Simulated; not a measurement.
**GeH₅ (doublet): a spread of methods, bases and active spaces at distance H1–H2 along a hydrogen transfer = 1.006 Å**

What do other methods, bases and active spaces give for GeH₅ (doublet) at this geometry, and how long do they take?

Method: the settings change from run to run; program: unnamed code, Gaussian basis.

## Step 1: The system

The geometry derives from fragments relaxed apart (PBE0/def2-TZVP) and kept rigid, so it is no stationary point. A hydrogen atom is moved between rigid fragments. No spin-orbit coupling is included. The filled d shell of Ge may be among the frozen orbitals whatever the setting's name suggests; the logs give the count.

6 atoms, charge 0, spin multiplicity 2.

Atoms are counted from 1 here; the program's logs count them from 0.

Bond lengths: H2–Ge3 1.879 Å, Ge3–H4 1.539 Å, Ge3–H5 1.539 Å, Ge3–H6 1.539 Å. Angles: H2–Ge3–H4 107.7°, H2–Ge3–H5 107.7°, H2–Ge3–H6 107.7°, H4–Ge3–H5 111.2°, H4–Ge3–H6 111.2°, H5–Ge3–H6 111.2°.

As a file:

```
H    -2.84143    0.00000    0.00000
H    -1.83543    0.00000    0.00000
Ge    0.04357    0.00000    0.00000
H     0.51224   -1.46592    0.00000
H     0.51224    0.73296   -1.26952
H     0.51224    0.73296    1.26952
```

## Step 2: CCSD(T) on UHF/def2-mTZVP

in.yaml

```yaml
crystal:
  periodic: [false, false, false]
  atoms:
    - {symbol: H, position_ang: [-2.841428, 0.000000, -0.000001]}
    - {symbol: H, position_ang: [-1.835428, 0.000000, -0.000001]}
    - {symbol: Ge, position_ang: [0.043572, 0.000000, 0.000000]}
    - {symbol: H, position_ang: [0.512240, -1.465915, 0.000000]}
    - {symbol: H, position_ang: [0.512241, 0.732957, -1.269519]}
    - {symbol: H, position_ang: [0.512240, 0.732957, 1.269520]}
basis:
  gaussian: {orbitals: def2-mTZVP}
magnetization: {spin_polarized: true, initial_magnetization: 1}
correlation: {method: ccsd_t, electrons: outside_noble_gas}
output: {forces: true}
```

Launch:

```sh
$ dft run in.yaml --threads 1 --pin off --events-out ev --progress --plain --max-ram 2393MiB
```

Log, shortened:

```text
Functional definition: HF
  name "HF"
  cite "Fock, Z. Phys. 61, 126 (1930) doi:10.1007/BF01340294"
  parent pbe
[...]
523 factors; integrals over basis functions are off by at most 7.6e-4 eV
[...]
mean field -56549.33696049 eV, -2078.1498027807 hartree, gradient 2.8e-6 eV, S^2 0.794578; 1 other end points of the search recorded, 0 dependent functions left out
14 core orbitals not correlated: weight in the atoms' cores, before any rotation towards them, 0.999 or more for the frozen orbitals, at most 0.000 for the correlated occupied ones
reference -56549.33696049 eV, -2078.1498027807 hartree; 5, 4 occupied and 32, 33 virtual orbitals, 523 factors
second order -2.53260521 eV of doubles, -0.00000000 eV of singles
cycle   1  -3.06941279 eV  change   -5.4e-1 eV  update   6.7e-2
[...]
cycle  11  -3.40163662 eV  change   -4.3e-7 eV  update   1.5e-6
perturbative correction -0.07291176 eV, -0.0026794577 hartree
[...]
Total energy: -56552.81150887 eV, -2078.2774900785 hartree
Atom 0 at    -2.841428     0.000000    -0.000001 Å, force     1.444206    -0.000000     0.000001 eV/Å
Atom 1 at    -1.835428     0.000000    -0.000001 Å, force    -1.667572     0.000000    -0.000001 eV/Å
Atom 2 at     0.043572     0.000000     0.000000 Å, force    -0.054535    -0.000004    -0.000000 eV/Å
Atom 3 at     0.512240    -1.465915     0.000000 Å, force     0.092633    -0.215557     0.000000 eV/Å
Atom 4 at     0.512241     0.732957    -1.269519 Å, force     0.092634     0.107781    -0.186680 eV/Å
Atom 5 at     0.512240     0.732957     1.269520 Å, force     0.092634     0.107781     0.186680 eV/Å
Dipole moment:     0.062160     0.000000     0.000000 e Å
```

It took 4.3 s on 1 thread of Arm Neoverse N1, shared host.

From the report: ⟨S²⟩ of the determinant 0.795 (pure doublet: 0.75); correlation -3.4745 eV; T1 0.020; largest double amplitude 0.06.

## Step 3: MP2 on UHF/cc-pVDZ

in.yaml: that of step 2 with these lines changed.

```diff
@@ -10,5 +10,5 @@
 basis:
-  gaussian: {orbitals: def2-mTZVP}
+  gaussian: {orbitals: cc-pVDZ}
 magnetization: {spin_polarized: true, initial_magnetization: 1}
-correlation: {method: ccsd_t, electrons: outside_noble_gas}
+correlation: {method: mp2, electrons: all}
 output: {forces: true}
```

The command is unchanged.

Log, shortened:

```text
Functional definition: HF
  name "HF"
  cite "Fock, Z. Phys. 61, 126 (1930) doi:10.1007/BF01340294"
  parent pbe
[...]
541 factors; integrals over basis functions are off by at most 1.1e-3 eV
[...]
mean field -56548.68108158 eV, -2078.1256996753 hartree, gradient 3.8e-6 eV, S^2 0.791459; 0 other end points of the search recorded, 0 dependent functions left out
reference -56548.68108158 eV, -2078.1256996753 hartree; 19, 18 occupied and 33, 34 virtual orbitals, 541 factors
second order -4.14830820 eV of doubles, -0.00000000 eV of singles
[...]
Total energy: -56552.82938978 eV, -2078.2781471898 hartree
Atom 0 at    -2.841428     0.000000    -0.000001 Å, force     1.862238    -0.000000     0.000001 eV/Å
Atom 1 at    -1.835428     0.000000    -0.000001 Å, force    -1.821442     0.000000    -0.000001 eV/Å
Atom 2 at     0.043572     0.000000     0.000000 Å, force     0.019904    -0.000004     0.000000 eV/Å
Atom 3 at     0.512240    -1.465915     0.000000 Å, force    -0.020234     0.125542     0.000000 eV/Å
Atom 4 at     0.512241     0.732957    -1.269519 Å, force    -0.020233    -0.062769     0.108720 eV/Å
Atom 5 at     0.512240     0.732957     1.269520 Å, force    -0.020233    -0.062769    -0.108720 eV/Å
Dipole moment:     0.087214     0.000000     0.000000 e Å
```

Wall time 2.5 s (1 thread of Arm Neoverse N1, shared host).

From the report: ⟨S²⟩ of the determinant 0.791 (pure doublet: 0.75).

## Step 4: BCCD(T) on UHF/STO-3G

in.yaml: that of step 3 with these lines changed.

```diff
@@ -10,5 +10,6 @@
 basis:
-  gaussian: {orbitals: cc-pVDZ}
+  gaussian: {orbitals: STO-3G, point_charges: [{charge: 0.50, position_ang: [4.276, -0.086, 0.097]}]}
 magnetization: {spin_polarized: true, initial_magnetization: 1}
-correlation: {method: mp2, electrons: all}
-output: {forces: true}
+correlation: {method: bccd_t, electrons: outside_noble_gas, diis_vectors: 2}
+accuracy: high
+scf: {omitted_lower_state_checks: [cluster_reference]}
```

The command is unchanged.

Log, shortened:

```text
Functional definition: HF
  name "HF"
  cite "Fock, Z. Phys. 61, 126 (1930) doi:10.1007/BF01340294"
  parent pbe
[...]
308 factors; integrals over basis functions are off by at most 3.1e-8 eV
[...]
mean field -55906.10997529 eV, -2054.5116470696 hartree, gradient 4.5e-8 eV, S^2 0.800175; 0 other end points of the search recorded, 0 dependent functions left out
14 core orbitals not correlated, not the lowest: weight in the atoms' cores, before any rotation towards them, 0.505 or more for the frozen orbitals, at most 0.469 for the correlated occupied ones
reference -55906.10997529 eV, -2054.5116470696 hartree; 5, 4 occupied and 4, 5 virtual orbitals, 308 factors
second order -1.23026775 eV of doubles, -0.00000000 eV of singles
cycle   1  -1.69384879 eV  change   -4.6e-1 eV  update   6.2e-2
[...]
cycle  25  -2.05660303 eV  change  -7.5e-10 eV  update  6.0e-10
perturbative correction -0.01122141 eV, -0.0004123791 hartree
Total energy: -55908.17779973 eV, -2054.5876382160 hartree
Checks for a lower state left out: cluster_reference
```

Wall time 0.39 s (1 thread of Arm Neoverse N1, shared host).

From the report: ⟨S²⟩ of the determinant 0.800 (pure doublet: 0.75); correlation -2.0678 eV; largest double amplitude 0.11.

## Step 5: HF/def2-SVP

in.yaml

```yaml
crystal:
  periodic: [false, false, false]
  atoms:
    - {symbol: H, position_ang: [-2.841428, 0.000000, -0.000001]}
    - {symbol: H, position_ang: [-1.835428, 0.000000, -0.000001]}
    - {symbol: Ge, position_ang: [0.043572, 0.000000, 0.000000]}
    - {symbol: H, position_ang: [0.512240, -1.465915, 0.000000]}
    - {symbol: H, position_ang: [0.512241, 0.732957, -1.269519]}
    - {symbol: H, position_ang: [0.512240, 0.732957, 1.269520]}
basis:
  gaussian: {orbitals: def2-SVP}
magnetization: {spin_polarized: false, initial_magnetization: 1}
hamiltonian: {xc: hf}
output: {forces: true, orbitals: {seedname: orbitals}}
```

The command is unchanged.

Log, shortened:

```text
Functional definition: HF
  name "HF"
  cite "Fock, Z. Phys. 61, 126 (1930) doi:10.1007/BF01340294"
  parent pbe
[...]
573 factors; integrals over basis functions are off by at most 1.4e-3 eV
[...]
mean field -56542.16864449 eV, -2077.8863720268 hartree, gradient 1.1e-5 eV, S^2 0.750000; 0 other end points of the search recorded, 0 dependent functions left out
[...]
reference -56542.16864449 eV, -2077.8863720268 hartree; 19, 18 occupied and 38, 39 virtual orbitals, 573 factors
Total energy: -56542.16864449 eV, -2077.8863720268 hartree
Atom 0 at    -2.841428     0.000000    -0.000001 Å, force     2.000121    -0.000000     0.000001 eV/Å
Atom 1 at    -1.835428     0.000000    -0.000001 Å, force    -2.162828     0.000000    -0.000001 eV/Å
Atom 2 at     0.043572     0.000000     0.000000 Å, force     0.184883    -0.000005     0.000000 eV/Å
Atom 3 at     0.512240    -1.465915     0.000000 Å, force    -0.007393     0.109700     0.000000 eV/Å
Atom 4 at     0.512241     0.732957    -1.269519 Å, force    -0.007392    -0.054848     0.095001 eV/Å
Atom 5 at     0.512240     0.732957     1.269520 Å, force    -0.007392    -0.054848    -0.095001 eV/Å
Dipole moment:     0.126942     0.000000     0.000000 e Å
```

It took 1.1 s on 1 thread of Arm Neoverse N1, shared host.

## Step 6: CCSDT(Q) on UHF/6-31G*

in.yaml: that of step 5 with these lines changed.

```diff
@@ -10,5 +10,5 @@
 basis:
-  gaussian: {orbitals: def2-SVP}
-magnetization: {spin_polarized: false, initial_magnetization: 1}
-hamiltonian: {xc: hf}
-output: {forces: true, orbitals: {seedname: orbitals}}
+  gaussian: {orbitals: "6-31G*"}
+magnetization: {spin_polarized: true, initial_magnetization: 1}
+correlation: {method: ccsdt_q, electrons: outside_noble_gas}
+scf: {lower_state_search: off}
```

The command is unchanged.

Log, shortened:

```text
Functional definition: HF
  name "HF"
  cite "Fock, Z. Phys. 61, 126 (1930) doi:10.1007/BF01340294"
  parent pbe
[...]
814 factors; integrals over basis functions are off by at most 1.6e-7 eV
[...]
mean field -56541.45422847 eV, -2077.8601177222 hartree, gradient 2.3e-6 eV, S^2 0.794041; 0 other end points of the search recorded, 0 dependent functions left out
14 core orbitals not correlated: weight in the atoms' cores, before any rotation towards them, 1.000 or more for the frozen orbitals, at most 0.000 for the correlated occupied ones
reference -56541.45422847 eV, -2077.8601177222 hartree; 5, 4 occupied and 26, 27 virtual orbitals, 814 factors
second order -2.41255077 eV of doubles, -0.00000000 eV of singles
cycle   1  -2.95360985 eV  change   -5.4e-1 eV  update   6.9e-2
[...]
cycle  15  -3.35942373 eV  change    2.9e-7 eV  update   1.4e-7
perturbative correction -0.00173184 eV, -0.0000636439 hartree
Total energy: -56544.81538404 eV, -2077.9836379110 hartree
Checks for a lower state left out: stability, starts, cluster_reference, orbital_swaps, neighbouring_geometries, increment
```

It took 15 s on 1 thread of Arm Neoverse N1, shared host.

From the report: ⟨S²⟩ of the determinant 0.794 (pure doublet: 0.75); correlation -3.3612 eV; T1 0.020; largest double amplitude 0.06.

## Step 7: CASSCF(3,3)/6-31G

in.yaml: that of step 6 with these lines changed.

```diff
@@ -10,5 +10,5 @@
 basis:
-  gaussian: {orbitals: "6-31G*"}
-magnetization: {spin_polarized: true, initial_magnetization: 1}
-correlation: {method: ccsdt_q, electrons: outside_noble_gas}
-scf: {lower_state_search: off}
+  gaussian: {orbitals: 6-31G}
+magnetization: {spin_polarized: false, initial_magnetization: 1}
+correlation: {active_space: {window: {electrons: 3, orbitals: 3}}}
+scf: {lower_state_search: full}
```

Launched as before.

Log:

```text
Functional definition: HF
  name "HF"
  cite "Fock, Z. Phys. 61, 126 (1930) doi:10.1007/BF01340294"
  parent pbe
  exchange = exact_x
  correlation = 0
410 factors; integrals over basis functions are off by at most 7.2e-4 eV
mean field evaluation 1: about -56539.1349 eV, gradient 8.2e0 eV
mean field evaluation 2: about -56539.1375 eV, gradient 8.2e0 eV
mean field evaluation 4: about -56539.5265 eV, gradient 1.3e0 eV
mean field evaluation 8: about -56539.5287 eV, gradient 6.2e-4 eV
mean field evaluation 16: about -56539.1098 eV, gradient 7.5e0 eV
mean field evaluation 32: about -56539.5014 eV, gradient 6.7e-1 eV
mean field -56539.52873249 eV, -2077.7893570500 hartree, gradient 2.1e-6 eV, S^2 0.750000; 3 other end points of the search recorded, 0 dependent functions left out
reference -56539.52873249 eV, -2077.7893570500 hartree; 19, 18 occupied and 20, 21 virtual orbitals, 410 factors
state -56540.28589898 eV, -2077.8171824051 hartree
Total energy: -56540.28589898 eV, -2077.8171824051 hartree
```

It took 1.7 s on 1 thread of Arm Neoverse N1, shared host.

From the report: 9 determinants; active occupations 1.96, 1.00, 0.04.

## Step 8: CCSD(T) on UHF/6-31G*

in.yaml: that of step 7 with these lines changed.

```diff
@@ -10,5 +10,6 @@
 basis:
-  gaussian: {orbitals: 6-31G}
-magnetization: {spin_polarized: false, initial_magnetization: 1}
-correlation: {active_space: {window: {electrons: 3, orbitals: 3}}}
-scf: {lower_state_search: full}
+  gaussian: {orbitals: "6-31G*"}
+magnetization: {spin_polarized: true, initial_magnetization: 1}
+correlation: {method: ccsd_t, electrons: outside_noble_gas}
+accuracy: high
+output: {forces: true}
```

Launched as before.

Log, shortened:

```text
Functional definition: HF
  name "HF"
  cite "Fock, Z. Phys. 61, 126 (1930) doi:10.1007/BF01340294"
  parent pbe
[...]
869 factors; integrals over basis functions are off by at most 4.7e-9 eV
[...]
mean field -56541.45422850 eV, -2077.8601177233 hartree, gradient 5.6e-8 eV, S^2 0.794041; 0 other end points of the search recorded, 0 dependent functions left out
14 core orbitals not correlated: weight in the atoms' cores, before any rotation towards them, 1.000 or more for the frozen orbitals, at most 0.000 for the correlated occupied ones
reference -56541.45422850 eV, -2077.8601177233 hartree; 5, 4 occupied and 26, 27 virtual orbitals, 869 factors
second order -2.41255075 eV of doubles, -0.00000000 eV of singles
cycle   1  -2.95360994 eV  change   -5.4e-1 eV  update   6.6e-2
[...]
cycle  21  -3.27521564 eV  change   8.4e-10 eV  update  5.0e-10
perturbative correction -0.06407115 eV, -0.0023545713 hartree
[...]
Total energy: -56544.79351529 eV, -2077.9828342492 hartree
Atom 0 at    -2.841428     0.000000    -0.000001 Å, force     1.525465    -0.000000     0.000001 eV/Å
Atom 1 at    -1.835428     0.000000    -0.000001 Å, force    -1.875578     0.000000    -0.000001 eV/Å
Atom 2 at     0.043572     0.000000     0.000000 Å, force    -0.034012    -0.000004    -0.000000 eV/Å
Atom 3 at     0.512240    -1.465915     0.000000 Å, force     0.128041    -0.295155     0.000000 eV/Å
Atom 4 at     0.512241     0.732957    -1.269519 Å, force     0.128042     0.147579    -0.255614 eV/Å
Atom 5 at     0.512240     0.732957     1.269520 Å, force     0.128042     0.147579     0.255614 eV/Å
Dipole moment:     0.072871     0.000000     0.000000 e Å
```

It took 7.5 s on 1 thread of Arm Neoverse N1, shared host.

From the report: ⟨S²⟩ of the determinant 0.794 (pure doublet: 0.75); correlation -3.3393 eV; T1 0.020; largest double amplitude 0.06.

## Step 9: CISD/def2-TZVP

in.yaml: that of step 8 with these lines changed.

```diff
@@ -10,6 +10,5 @@
 basis:
-  gaussian: {orbitals: "6-31G*"}
-magnetization: {spin_polarized: true, initial_magnetization: 1}
-correlation: {method: ccsd_t, electrons: outside_noble_gas}
-accuracy: high
+  gaussian: {orbitals: def2-TZVP}
+magnetization: {spin_polarized: false, initial_magnetization: 1}
+correlation: {active_space: {ras: {orbitals: [4, 1, 59], electrons: 9, max_holes: 2, max_particles: 2}, fixed_orbitals: true}}
 output: {forces: true}
```

Launched as before.

Log, shortened:

```text
Functional definition: HF
  name "HF"
  cite "Fock, Z. Phys. 61, 126 (1930) doi:10.1007/BF01340294"
  parent pbe
[...]
577 factors; integrals over basis functions are off by at most 1.6e-3 eV
[...]
mean field -56549.40739959 eV, -2078.1523913699 hartree, gradient 3.0e-6 eV, S^2 0.750000; 0 other end points of the search recorded, 0 dependent functions left out
reference -56549.40739959 eV, -2078.1523913699 hartree; 19, 18 occupied and 59, 60 virtual orbitals, 577 factors
state -56554.03379841 eV, -2078.3224083905 hartree
[...]
Total energy: -56554.03379841 eV, -2078.3224083905 hartree
Atom 0 at    -2.841428     0.000000    -0.000001 Å, force     1.857182    -0.000000     0.000001 eV/Å
Atom 1 at    -1.835428     0.000000    -0.000001 Å, force    -1.924878     0.000000    -0.000001 eV/Å
Atom 2 at     0.043572     0.000000     0.000000 Å, force    -0.003937    -0.000004    -0.000000 eV/Å
Atom 3 at     0.512240    -1.465915     0.000000 Å, force     0.023877    -0.005902     0.000000 eV/Å
Atom 4 at     0.512241     0.732957    -1.269519 Å, force     0.023878     0.002953    -0.005113 eV/Å
Atom 5 at     0.512240     0.732957     1.269520 Å, force     0.023878     0.002953     0.005113 eV/Å
Dipole moment:     0.083826     0.000000     0.000000 e Å
```

Wall time 20 s (1 thread of Arm Neoverse N1, shared host); peak memory 0.7 GiB.

From the report: 75,306 determinants.

## Step 10: The runs in one table

```csv
level,correlated,functions,energy (eV),time
CCSD(T) on UHF/def2-mTZVP,outside noble gas,51,-56552.8115,4.3 s
MP2 on UHF/cc-pVDZ,all,52,-56552.8294,2.5 s
BCCD(T) on UHF/STO-3G (beside a point charge),outside noble gas,23,-55908.1778,0.39 s
HF/def2-SVP,,57,-56542.1686,1.1 s
CCSDT(Q) on UHF/6-31G*,outside noble gas,45,-56544.8154,15 s
"CASSCF(3,3)/6-31G",,39,-56540.2859,1.7 s
CCSD(T) on UHF/6-31G*,outside noble gas,45,-56544.7935,7.5 s
CISD/def2-TZVP,outside noble gas,78,-56554.0338,20 s
```

## Step 11: Results

```
quantity                                                  value
    runs                                                      8
quickest  BCCD(T) on UHF/STO-3G (beside a point charge), 0.39 s
 slowest                                   CISD/def2-TZVP, 20 s
```

In words: Total energies in different bases, with other cores or another treatment of relativity can't be set against each other. CISD/def2-TZVP took 50 times as long as BCCD(T) on UHF/STO-3G (beside a point charge); the jobs differ in more than the method.
